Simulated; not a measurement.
# Mg2NCl: a jump into a vacancy on the N sites, part 2 of 4

The task, for Mg2NCl: find the energy that an atom of N needs to jump into a neighbouring vacancy.

DFT PBE, scalar-relativistic, plane waves, PAW. Earlier steps stand in the parts before.

### Step 4. The atom set half-way, relaxed in that symmetry

The input, input.yaml:

```yaml
crystal:
  lattice:
    - [3.3193356117, 5.7492579268, 0.0]
    - [-3.3193356117, 5.7492579268, 0.0]
    - [0.0, 3.8328386179, 6.0076557002]
  atoms:
    - { symbol: Mg, position: [0.7772117318, 0.7772117318, 0.6683648046] }
    - { symbol: Mg, position: [0.7772117318, 0.2772117318, 0.6683648046] }
    - { symbol: Mg, position: [0.2772117318, 0.7772117318, 0.6683648046] }
    - { symbol: Mg, position: [0.2772117318, 0.2772117318, 0.6683648046] }
    - { symbol: Mg, position: [0.2227882682, 0.2227882682, 0.3316351954] }
    - { symbol: Mg, position: [0.2227882682, 0.7227882682, 0.3316351954] }
    - { symbol: Mg, position: [0.7227882682, 0.2227882682, 0.3316351954] }
    - { symbol: Mg, position: [0.7227882682, 0.7227882682, 0.3316351954] }
    - { symbol: "N", position: [0.5, 0.25, 0.5] }
    - { symbol: "N", position: [0.0, 0.5, 0.5] }
    - { symbol: "N", position: [0.0, 0.0, 0.5] }
    - { symbol: Cl, position: [1.0, 1.0, 0.0] }
    - { symbol: Cl, position: [0.0, 0.5, 0.0] }
    - { symbol: Cl, position: [0.5, 0.0, 0.0] }
    - { symbol: Cl, position: [0.5, 0.5, 0.0] }
total_charge: 3
basis:
  ecutwfc: 420
kpoints:
  mp_grid: { grid: [6, 6, 4] }
hamiltonian:
  xc: pbe
scf:
  occupations: { method: gaussian, width: 0.05 }
output:
  forces: true
  stress: true
  eigenvalues: true
  write_density: true
  write_potential: true
  elf: true
  volumetric_format: npy
relax:
  adjacent_minimum: "off"
  f_tol: 0.02
  max_steps: 60
  escape_saddle: false
```

Run with:

```console
> dft run input.yaml --threads 4 --pin off --max-ram 9216MiB --backend cpu --events-out ev --progress --plain --runs-dir out
```

The log of the run:

```text
Warning: crystal.symmetry: narrowed to the stabiliser of the k-point mesh — unitary ops 4 → 2; excluded 2 operations that carry a point of the 6×6×4 mesh (shift [0, 0, 0]) off the mesh (the run samples exactly the mesh kpoints.mp_grid names, as under crystal.symmetry.detect: false, and its converged state has the mesh's symmetry, not the crystal's; ε∞, the Born charges and the force constants of a linear response (`dielectric:` by the response, `phonons.method: dfpt`) are averaged over those of the crystal's operations that the state keeps within a tolerance, where `mesh_tensors`, `unaveraged_element` or `gamma_mean_max_change_ev_ang2` stands beside them; a row that `dielectric.field_direction` solves alone is averaged likewise, with nothing beside; a Γ-centred mesh of equal divisions is mapped onto itself by every operation and keeps the whole group, as does a half-shifted one under kpoints.further_shifts: images)
Warning: output.stress: scf.convergence.dr2_threshold = 1e-7 eV (the SCF's general default) is looser than the 1.5e-9 eV advised for a printed stress (1e-10 eV for each atom of the cell: 15). What an SCF threshold leaves in a stress goes as its square root, and in the free energy as the threshold itself, and one threshold admits the most on a small cell: of the crystals measured, under no hybrid functional and no lock of the moments, on runs that ended without the residual-converged pass, on stresses that held no estimate of that error, the worst erred by over 100 MPa in a component at 1e-7 eV an atom and by under 5 at 1e-10. Every solve of this run answers to scf.convergence.dr2_threshold, and the tensor of one is reported: a single SCF on the reported geometry and on this run's grids (its basis.xc_grid and basis.ecutrho_ratio typed), with scf.convergence.dr2_threshold at 1.5e-9 eV or tighter, prints it and tightens no other solve. Else set scf.convergence.dr2_threshold to 1.5e-9 eV or tighter. The threshold is an SCF's pass mark: one that does not reach it within its budget of iterations ends unconverged, or closes short of it on a stop that the run arms, and scf.convergence.dr2_threshold's page says what that costs each kind of run
Warning: RAYON_NUM_THREADS=4 ignored (pool sized by the plan → 4); use --threads N
[... 10 set-up lines as earlier in the session ...]
Crystal: 15 atoms, lattice volume = 229.297 Å³
Basis set: ecut = 420 eV, 4449 PW (Γ), exchange–correlation on 90×90×96 points (8 copies of the dense FFT grid, shifted against one another)
Bands: 75, of which v1, the nominal top of the filled ones, is band 60 counted from 1 (59 counted from 0)
Symmetry: 2 space group operations
k-points: 76 of 144
[... 10 set-up lines as earlier in the session ...]
SCF iter   1: F=—  HF=-20887.550237 eV  |F-HF|=—  |Δ(HF+E_count)|=         —  Δρ=6.40e-2  dr2=8.71e0  ethr=1.77e-3  ⟨swp⟩=6.0  Hψ=23463  notcnv=0  defer=258
preconditioner: auto → Resta (q_TF=auto, 2.449 Å⁻¹)  ε∞=4.0  [insulator: Δε(μ)=0.131 eV  Ē_g=10.669 eV  σ=0.050 eV  W_gap=0.93  n_scr=58 (ndim 8)  ℏωp=18.4 eV  f_vac=0.000  D(μ)=0.08/eV (n_scr^D=0)  ε∞_Penn≈4.0]
SCF iter   2: F=—  HF=-20885.054993 eV  |F-HF|=—  |Δ(HF+E_count)|=    2.50e0  Δρ=2.94e-2  dr2=1.89e0  ethr=1.77e-3  ⟨swp⟩=3.0  Hψ=11417  notcnv=0  defer=682
SCF iter   3: F=—  HF=-20884.415577 eV  |F-HF|=—  |Δ(HF+E_count)|=   6.39e-1  Δρ=1.04e-2  dr2=3.36e-1  ethr=1.58e-3  ⟨swp⟩=3.8  Hψ=10205  notcnv=0  defer=682
SCF iter   4: F=—  HF=-20884.382047 eV  |F-HF|=—  |Δ(HF+E_count)|=   3.35e-2  Δρ=6.97e-3  dr2=8.03e-2  ethr=2.80e-4  ⟨swp⟩=2.1  Hψ=6682  notcnv=0  defer=692
SCF iter   5: F=—  HF=-20884.369858 eV  |F-HF|=—  |Δ(HF+E_count)|=   1.22e-2  Δρ=1.39e-3  dr2=4.01e-3  ethr=6.69e-5  ⟨swp⟩=2.1  Hψ=6123  notcnv=0  defer=686
SCF iter   6: F=—  HF=-20884.369230 eV  |F-HF|=—  |Δ(HF+E_count)|=   6.27e-4  Δρ=8.94e-4  dr2=2.40e-3  ethr=3.35e-6  ⟨swp⟩=2.0  Hψ=8552  notcnv=0  defer=686
SCF iter   7: F=—  HF=-20884.368954 eV  |F-HF|=—  |Δ(HF+E_count)|=   2.76e-4  Δρ=2.13e-4  dr2=1.66e-4  ethr=2.00e-6  ⟨swp⟩=1.2  Hψ=5046  notcnv=0  defer=686
SCF iter   8: F=—  HF=-20884.368934 eV  |F-HF|=—  |Δ(HF+E_count)|=   2.03e-5  Δρ=8.83e-5  dr2=1.90e-5  ethr=1.38e-7  ⟨swp⟩=2.4  Hψ=6984  notcnv=0  defer=686
SCF iter   9: F=-20884.368932 eV  HF=-20884.368932 eV  |F-HF|=2.91e-7  |Δ(HF+E_count)|=   2.04e-6  Δρ=1.30e-5  dr2=5.21e-7  ethr=8.33e-9  ⟨swp⟩=17.1  Hψ=54791  notcnv=0
SCF 1 converged in 9 iterations: F = -20884.368932 eV  dr2 = 5.21e-7
relax step   1: F+E_penalty+E_count = -20884.36893169 eV  Δ(F+E_penalty+E_count) = +0.000e0 eV  max|allowed force component| = 2.178e1 eV/Å  Δτ_max = 0.0000 Å  (9 SCF iters, dr2 threshold 1.00e-5 eV, accepted)
Initial density: handed on by an earlier stage of this run
Initial wavefunctions: those handed on with the density
SCF iter   1: F=—  HF=-20894.052529 eV  |F-HF|=—  |Δ(HF+E_count)|=         —  Δρ=5.01e-2  dr2=4.94e0  ethr=3.10e-3  ⟨swp⟩=5.5  Hψ=19258  notcnv=0  defer=96
preconditioner: auto → Resta (q_TF=auto, 2.449 Å⁻¹)  ε∞=3.8  [insulator: Δε(μ)=0.082 eV  Ē_g=10.883 eV  σ=0.050 eV  W_gap=0.75  n_scr=58 (ndim 8)  ℏωp=18.4 eV  f_vac=0.000  D(μ)=0.41/eV (n_scr^D=0)  ε∞_Penn≈3.8]
SCF iter   2: F=—  HF=-20893.390751 eV  |F-HF|=—  |Δ(HF+E_count)|=   6.62e-1  Δρ=2.63e-2  dr2=1.50e0  ethr=3.10e-3  ⟨swp⟩=2.0  Hψ=7193  notcnv=0  defer=628
SCF iter   3: F=—  HF=-20893.139740 eV  |F-HF|=—  |Δ(HF+E_count)|=   2.51e-1  Δρ=2.36e-3  dr2=1.74e-2  ethr=1.25e-3  ⟨swp⟩=2.3  Hψ=9377  notcnv=0  defer=643
SCF iter   4: F=—  HF=-20893.137828 eV  |F-HF|=—  |Δ(HF+E_count)|=   1.91e-3  Δρ=5.87e-4  dr2=1.52e-3  ethr=1.45e-5  ⟨swp⟩=2.1  Hψ=10882  notcnv=0  defer=632
SCF iter   5: F=—  HF=-20893.137413 eV  |F-HF|=—  |Δ(HF+E_count)|=   4.15e-4  Δρ=1.80e-4  dr2=1.54e-4  ethr=1.27e-6  ⟨swp⟩=2.0  Hψ=8579  notcnv=0  defer=632
SCF iter   6: F=-20893.137369 eV  HF=-20893.137374 eV  |F-HF|=5.12e-6  |Δ(HF+E_count)|=   3.91e-5  Δρ=5.40e-5  dr2=1.27e-5  ethr=8.33e-8  ⟨swp⟩=15.1  Hψ=50038  notcnv=0
SCF 2 converged in 6 iterations: F = -20893.137369 eV  dr2 = 1.27e-5
relax step   2: F+E_penalty+E_count = -20893.13736852 eV  Δ(F+E_penalty+E_count) = -8.768e0 eV  max|allowed force component| = 1.006e1 eV/Å  Δτ_max = 0.1972 Å  (6 SCF iters, dr2 threshold 1.00e-4 eV, accepted)
SCF iter   1: F=—  HF=-20897.661883 eV  |F-HF|=—  |Δ(HF+E_count)|=         —  Δρ=4.56e-2  dr2=5.90e0  ethr=3.10e-3  ⟨swp⟩=5.0  Hψ=15587  notcnv=0  defer=321
preconditioner: auto → Kerker (q_TF=auto, 2.449 Å⁻¹)  [metal: Δε(μ)=0.047 eV  Ē_g=11.006 eV  σ=0.050 eV  W_gap=0.47  n_scr=58 (ndim 8)  ℏωp=18.4 eV  f_vac=0.000  D(μ)=0.46/eV (n_scr^D=0)]
SCF iter   2: F=—  HF=-20897.065409 eV  |F-HF|=—  |Δ(HF+E_count)|=   5.96e-1  Δρ=2.33e-2  dr2=1.59e0  ethr=3.10e-3  ⟨swp⟩=2.0  Hψ=7234  notcnv=0  defer=586
preconditioner: auto → Resta (q_TF=auto, 2.449 Å⁻¹)  ε∞=3.8  [insulator: Δε(μ)=0.249 eV  Ē_g=11.044 eV  σ=0.050 eV  W_gap=0.61  n_scr=58 (ndim 8)  ℏωp=18.4 eV  f_vac=0.000  D(μ)=0.61/eV (n_scr^D=0)  ε∞_Penn≈3.8]
SCF iter   3: F=—  HF=-20896.844443 eV  |F-HF|=—  |Δ(HF+E_count)|=   2.21e-1  Δρ=2.28e-3  dr2=2.30e-2  ethr=1.32e-3  ⟨swp⟩=2.1  Hψ=7267  notcnv=0  defer=636
SCF iter   4: F=—  HF=-20896.840881 eV  |F-HF|=—  |Δ(HF+E_count)|=   3.56e-3  Δρ=6.40e-4  dr2=1.28e-3  ethr=1.92e-5  ⟨swp⟩=2.1  Hψ=9604  notcnv=0  defer=632
SCF iter   5: F=—  HF=-20896.840763 eV  |F-HF|=—  |Δ(HF+E_count)|=   1.18e-4  Δρ=2.03e-4  dr2=1.43e-4  ethr=1.07e-6  ⟨swp⟩=2.0  Hψ=8554  notcnv=0  defer=632
SCF iter   6: F=-20896.840746 eV  HF=-20896.840754 eV  |F-HF|=7.75e-6  |Δ(HF+E_count)|=   9.06e-6  Δρ=6.95e-5  dr2=1.24e-5  ethr=8.33e-8  ⟨swp⟩=13.8  Hψ=48456  notcnv=0
SCF 3 converged in 6 iterations: F = -20896.840746 eV  dr2 = 1.24e-5
relax step   3: F+E_penalty+E_count = -20896.84074615 eV  Δ(F+E_penalty+E_count) = -3.703e0 eV  max|allowed force component| = 2.619e0 eV/Å  Δτ_max = 0.1959 Å  (6 SCF iters, dr2 threshold 1.00e-4 eV, accepted)
[... 9 lines left out ...]
relax step   4: F+E_penalty+E_count = -20897.83165202 eV  Δ(F+E_penalty+E_count) = -9.909e-1 eV  max|allowed force component| = 4.721e-1 eV/Å  Δτ_max = 0.2000 Å  (6 SCF iters, dr2 threshold 1.00e-4 eV, accepted)
[... 10 lines left out ...]
relax step   5: F+E_penalty+E_count = -20897.96289690 eV  Δ(F+E_penalty+E_count) = -1.312e-1 eV  max|allowed force component| = 1.018e-1 eV/Å  Δτ_max = 0.0754 Å  (6 SCF iters, dr2 threshold 1.39e-5 eV, accepted)
[... 8 lines left out ...]
relax step   6: F+E_penalty+E_count = -20897.95972932 eV  Δ(F+E_penalty+E_count) = +3.168e-3 eV  max|allowed force component| = 1.794e-1 eV/Å  Δτ_max = 0.0805 Å  (6 SCF iters, dr2 threshold 6.47e-7 eV, rejected (line search))
SCF iter   1: F=—  HF=-20897.995817 eV  |F-HF|=—  |Δ(HF+E_count)|=         —  Δρ=6.76e-3  dr2=6.15e-2  ethr=4.03e-4  ⟨swp⟩=3.9  Hψ=11119  notcnv=0  defer=636
preconditioner: auto → Resta (q_TF=auto, 2.449 Å⁻¹)  ε∞=3.7  [insulator: Δε(μ)=0.603 eV  Ē_g=11.196 eV  σ=0.050 eV  W_gap=1.00  n_scr=58 (ndim 8)  ℏωp=18.4 eV  f_vac=0.000  D(μ)=0.00/eV (n_scr^D=0)  ε∞_Penn≈3.7]
SCF iter   2: F=—  HF=-20897.984192 eV  |F-HF|=—  |Δ(HF+E_count)|=   1.16e-2  Δρ=3.47e-3  dr2=1.65e-2  ethr=5.13e-5  ⟨swp⟩=1.5  Hψ=6685  notcnv=0  defer=636
SCF iter   3: F=—  HF=-20897.981127 eV  |F-HF|=—  |Δ(HF+E_count)|=   3.06e-3  Δρ=2.50e-4  dr2=1.44e-4  ethr=1.37e-5  ⟨swp⟩=2.0  Hψ=9428  notcnv=0  defer=636
SCF iter   4: F=—  HF=-20897.981164 eV  |F-HF|=—  |Δ(HF+E_count)|=   3.72e-5  Δρ=5.44e-5  dr2=1.31e-5  ethr=1.20e-7  ⟨swp⟩=2.0  Hψ=7488  notcnv=0  defer=636
SCF iter   5: F=—  HF=-20897.981053 eV  |F-HF|=—  |Δ(HF+E_count)|=   1.12e-4  Δρ=1.54e-5  dr2=1.02e-6  ethr=1.09e-8  ⟨swp⟩=2.0  Hψ=6728  notcnv=0  defer=636
SCF iter   6: F=-20897.981053 eV  HF=-20897.981053 eV  |F-HF|=5.10e-8  |Δ(HF+E_count)|=   1.31e-8  Δρ=5.78e-6  dr2=7.78e-8  ethr=8.33e-11  ⟨swp⟩=14.6  Hψ=42941  notcnv=0
SCF 7 converged in 6 iterations: F = -20897.981053 eV  dr2 = 7.78e-8
  Residual-converged pass: ⟨swp⟩=1.0  Hψ=6004  notcnv=0  max |occ|·‖R‖ = 7.1e-9 eV (tolerance 1.0e-8 eV)  dr2=7.78e-8  dr2_onsite=3.28e-8  max |Δocc| = 2.3e-24
relax step   7: F+E_penalty+E_count = -20897.98105280 eV  Δ(F+E_penalty+E_count) = -1.816e-2 eV  max|allowed force component| = 1.829e-2 eV/Å  Δτ_max = 0.0402 Å  (6 SCF iters, accepted)
SCF converged after 6 iterations
Free energy (F): -20897.981053 eV
Harris-Foulkes:  -20897.981053 eV  (|F-HF|=5.10e-8)
Internal energy: -20897.981053 eV  (E = F + TS)
E sigma→0 (E₀):  -20897.981053 eV
Fermi energy:    7.193939 eV
--- Per-component energies (eV) ---
  E_band       = -2660.914950
  E_kinetic    = 1618.499848
  E_local      = -14011.453519  (includes V_loc(G=0)·N_el)
  E_nonlocal   = 1007.213576
  E_hartree    = 4993.815366
  E_xc         = -823.138705
  E_vxc        = -993.900966  (∫ρ·V_xc dr)
  E_paw        = -5356.609491  (= ΣΔE_a)
  E_vpaw       = -268.913975  (= ΣTr[D̂ρ^β])
  E_aug_tail   = 0.000583  (compensation charges beyond the density's cutoff)
  E_ewald      = -8326.308711
  E_smearing   = -0.000000  (= −TS)
  E_closure    = -0.000000  (closes the sum)
  E_deformation_potential = 41.334441  (in the stress; not in F)
  Σ components = -20897.981053   (vs F -20897.981053, Δ=0.00e0)
--- Forces (eV/Å), atoms counted from 1 ---
  atom   1  Mg    -0.00835247    -0.00049988     0.00431881
  atom   2  Mg    -0.00530574    -0.00731681     0.00530684
  atom   3  Mg     0.00360395     0.00205559    -0.00718228
  atom   4  Mg    -0.01337386    -0.00742408    -0.01828681
  atom   5  Mg     0.00530574     0.00731681    -0.00530684
  atom   6  Mg     0.00835247     0.00049988    -0.00431881
  atom   7  Mg     0.01337386     0.00742408     0.01828681
  atom   8  Mg    -0.00360395    -0.00205559     0.00718228
  atom   9  N      0.00000000     0.00000000     0.00000000
  atom  10  N     -0.01207526    -0.00871188     0.00500239
  atom  11  N      0.01207526     0.00871188    -0.00500239
  atom  12  Cl    -0.00254426     0.00400105    -0.00030172
  atom  13  Cl     0.00254426    -0.00400105     0.00030172
  atom  14  Cl    -0.01816633    -0.00996781     0.00474966
  atom  15  Cl     0.01816633     0.00996781    -0.00474966
  max |Σ_I F_I| component: 5.20e-18 eV/Å
--- Stress (GPa, compression-positive) ---
        7.723291      -0.374577      -1.753528
       -0.374577       8.158238      -1.012136
       -1.753528      -1.012136      12.264111
  P = ⅓ Tr σ = 9.3819 GPa (93.819 kbar)
--- Band table (eV; the first three rows and the last of 76) ---
  k-point 0: bands = ["-67.8174", "-67.8172", "-67.3847", "-67.3835", "-67.3831", "-67.3819", "-66.9821", "-66.9819", "-34.6390", "-34.6383", "-34.6301", "-34.6255", "-34.4712", "-34.4709", "-34.2032", "-34.2031", "-34.2013", "-34.2004", "-34.1425", "-34.1389", "-34.1292", "-34.1242", "-34.1047", "-34.1038", "-34.0851", "-34.0843", "-33.8287", "-33.8282", "-33.7410", "-33.7371", "-33.6624", "-33.6611", "-9.8645", "-9.2620", "-8.4274", "-8.2085", "-5.3340", "-4.7836", "-4.4426", "0.1617", "0.6404", "1.0079", "1.3163", "1.4243", "2.3696", "2.6776", "3.1373", "3.7698", "3.7906", "4.2418", "4.3211", "4.4281", "4.6198", "5.2855", "5.4754", "5.9984", "6.1757", "6.3018", "6.7214", "6.8707", "7.4689", "10.4598", "10.5967", "10.8276", "11.0868", "11.1743", "11.7162", "11.9189", "12.3922", "12.9145", "13.0087", "13.2672", "13.6324", "13.8152", "14.3395"]
  k-point 1: bands = ["-67.8174", "-67.8172", "-67.3847", "-67.3835", "-67.3831", "-67.3819", "-66.9821", "-66.9819", "-34.6389", "-34.6384", "-34.6294", "-34.6261", "-34.4713", "-34.4709", "-34.2032", "-34.2031", "-34.2013", "-34.2004", "-34.1425", "-34.1388", "-34.1292", "-34.1242", "-34.1047", "-34.1038", "-34.0851", "-34.0843", "-33.8288", "-33.8280", "-33.7408", "-33.7373", "-33.6623", "-33.6613", "-9.8568", "-9.2627", "-8.4251", "-8.2118", "-5.3816", "-4.7921", "-4.4404", "0.2078", "0.7859", "1.1147", "1.2864", "1.5373", "2.4371", "2.8301", "3.1436", "3.7236", "3.7866", "4.0567", "4.0756", "4.4345", "4.5510", "5.1251", "5.3948", "5.5751", "5.9700", "6.1309", "6.7055", "6.8927", "8.0777", "10.6883", "10.9020", "11.0412", "11.2060", "11.6199", "11.8796", "12.0352", "12.1222", "12.1945", "13.1239", "13.1999", "13.5775", "13.6092", "14.5374"]
  k-point 2: bands = ["-67.8173", "-67.8173", "-67.3847", "-67.3835", "-67.3831", "-67.3819", "-66.9821", "-66.9819", "-34.6388", "-34.6385", "-34.6281", "-34.6275", "-34.4713", "-34.4708", "-34.2032", "-34.2031", "-34.2014", "-34.2003", "-34.1424", "-34.1388", "-34.1293", "-34.1243", "-34.1047", "-34.1038", "-34.0851", "-34.0844", "-33.8290", "-33.8279", "-33.7406", "-33.7375", "-33.6618", "-33.6618", "-9.8492", "-9.2634", "-8.4226", "-8.2152", "-5.4281", "-4.8006", "-4.4383", "0.2587", "0.8806", "1.2540", "1.3012", "1.6778", "2.6034", "2.9122", "3.1492", "3.5814", "3.7600", "3.7947", "3.8939", "4.4980", "4.5008", "4.8489", "5.1355", "5.6758", "5.7352", "6.0056", "6.6891", "6.9012", "8.4607", "10.6479", "10.9391", "11.4086", "11.5573", "11.6938", "11.7642", "11.9762", "12.2834", "12.6835", "12.9997", "13.2577", "13.7549", "13.8041", "14.4747"]
  k-point 75: bands = ["-67.8174", "-67.8172", "-67.3844", "-67.3840", "-67.3825", "-67.3822", "-66.9821", "-66.9819", "-34.6389", "-34.6382", "-34.6300", "-34.6255", "-34.4711", "-34.4710", "-34.2033", "-34.2029", "-34.2011", "-34.2007", "-34.1411", "-34.1407", "-34.1267", "-34.1262", "-34.1026", "-34.1024", "-34.0866", "-34.0865", "-33.8289", "-33.8281", "-33.7409", "-33.7372", "-33.6626", "-33.6611", "-9.5614", "-9.5561", "-8.3735", "-8.3401", "-5.1372", "-5.0326", "-4.4636", "1.1114", "1.1730", "1.2687", "1.3585", "1.8981", "1.9455", "2.3084", "2.7036", "3.1283", "3.1992", "4.0997", "4.1766", "4.3739", "4.7695", "4.8629", "5.4796", "5.7950", "5.9487", "6.1163", "6.1462", "6.7545", "9.3509", "9.6501", "11.0494", "11.3601", "11.6532", "11.8530", "12.1650", "12.4243", "12.6332", "13.1513", "13.2141", "13.2827", "13.7233", "13.7296", "14.1144"]
--- Relaxed structure (7 steps of the walk, 6 accepted, 0 SCFs on fresh bases) ---
  F+E_penalty+E_count = -20897.98105280 eV   max|allowed force component| = 1.829e-2 eV/Å
  atoms:
    - { symbol: Mg, position: [0.7522321424775222, 0.8185159421419828, 0.6647782759366285] }
    - { symbol: Mg, position: [0.752270057580919, 0.2644747492261211, 0.6647492234806874] }
    - { symbol: Mg, position: [0.22161127809100808, 0.7747628722237376, 0.7288459670959434] }
    - { symbol: Mg, position: [0.17254798508813482, 0.30435217611571164, 0.7187594630981686] }
    - { symbol: Mg, position: [0.24772994241908092, 0.2355252507738788, 0.3352507765193124] }
    - { symbol: Mg, position: [0.24776785752247726, 0.6814840578580167, 0.33522172406337136] }
    - { symbol: Mg, position: [0.8274520149118649, 0.19564782388428825, 0.2812405369018312] }
    - { symbol: Mg, position: [0.7783887219089916, 0.7252371277762619, 0.27115403290405665] }
    - { symbol: N, position: [0.4999999999999999, 0.24999999999999994, 0.4999999999999999] }
    - { symbol: N, position: [-0.04315954093881974, 0.5228034128245931, 0.4976037042993212] }
    - { symbol: N, position: [0.043159540938819824, -0.022803412824593056, 0.5023962957006786] }
    - { symbol: Cl, position: [1.0000077739845765, 1.00176818075245, -7.09211153242789e-7] }
    - { symbol: Cl, position: [-7.773984576619996e-6, 0.49823181924755, 7.09211153241326e-7] }
    - { symbol: Cl, position: [0.4954260169552108, -0.027712767168663825, 0.059982597038008775] }
    - { symbol: Cl, position: [0.5045739830447891, 0.5277127671686638, -0.05998259703800878] }
```

It took 3.4 min on 4 threads of AMD EPYC 7R43 (Zen 3), shared host; peak memory 1.4 GiB.

The steps of the relaxation:

```csv
step,E - E(step 1) (eV/cell),largest force component (eV/Å)
1,0.0000,21.7777
2,-8.7684,10.0625
3,-12.4718,2.6189
4,-13.4627,0.4721
5,-13.5940,0.1018
6,-13.5908,0.1794
7,-13.6121,0.0183
```

Step 1 is the start. Step 6 was tried and not accepted.

The maps below are laid out on this run's own conventional cell (a, b, c = 11.499, 6.639, 7.126 Å).

Density in a lattice plane of the grid's cell (edges 11.50 and 7.13 Å, at 0.250 of the third edge), which holds Mg and N and Cl.

Values in e/Å³, 8 rows by 12 columns:
```
 0.13  0.04  0.20  0.31  0.06  0.06  0.14  0.20  1.72  1.37  0.07  0.06
 2.92  0.09  0.07  0.06  0.10  0.44 19.22  0.18  0.31  0.10  0.08  4.87
 0.66  0.51  0.11  0.38  0.87  0.81  0.11  0.05  0.12  0.75  0.37  2.72
 3.41  0.48  0.23  3.26  1.09  0.08  0.03  0.08  1.09  3.26  0.23  0.48
 0.66  2.72  0.37  0.75  0.12  0.05  0.11  0.81  0.87  0.38  0.11  0.51
 2.92  4.87  0.08  0.10  0.31  0.18 19.22  0.44  0.10  0.06  0.07  0.09
 0.13  0.06  0.07  1.37  1.72  0.20  0.14  0.06  0.06  0.31  0.20  0.04
 0.11  0.05  0.35  1.52  0.69  0.06  0.10  0.06  0.69  1.52  0.35  0.05
```
Columns run along the first of these edges and rows up along the second, over one cell in 12 and 8 even steps from the bottom left corner. Atoms in the plane (fractional): Mg at (0.48, 0.73), Mg at (0.95, 0.72), Mg at (0.05, 0.28), Mg at (0.52, 0.27), N at (1.00, 0.50), N at (0.73, 0.50), N at (0.27, 0.50), Cl at (0.28, 0.06), Cl at (0.72, 0.94).

ELF in the same plane.

Ten even steps from '0' (0.02) to '9' (0.87):
```
000289993000002993894000
200025410000313999930001
402100124213324774012043
188522688334301101685244
999516989500001269996006
088249439741114793494288
960069996210000598961599
144258610110343388622588
434021047742331242100120
210003999931300001452000
000049839920000039998200
000189799300000399798100
```
Columns run along the first of these edges and rows up along the second, over one cell in 24 and 12 even steps from the bottom left corner. Atoms in the plane (fractional): Mg at (0.48, 0.73), Mg at (0.95, 0.72), Mg at (0.05, 0.28), Mg at (0.52, 0.27), N at (1.00, 0.50), N at (0.73, 0.50), N at (0.27, 0.50), Cl at (0.28, 0.06), Cl at (0.72, 0.94).

Both are smooth fields of the valence electrons: close to the nuclei they are not physical.

Maxima of ELF outside the ion cores: 0.89 in the shell around Cl, 0.9 Å from Cl; 0.87 on the N–Mg line, 0.7 Å from N; 0.87 beside N, off the lines to its neighbours, 0.7 Å from N.

(Continued in part 3 of 4.)
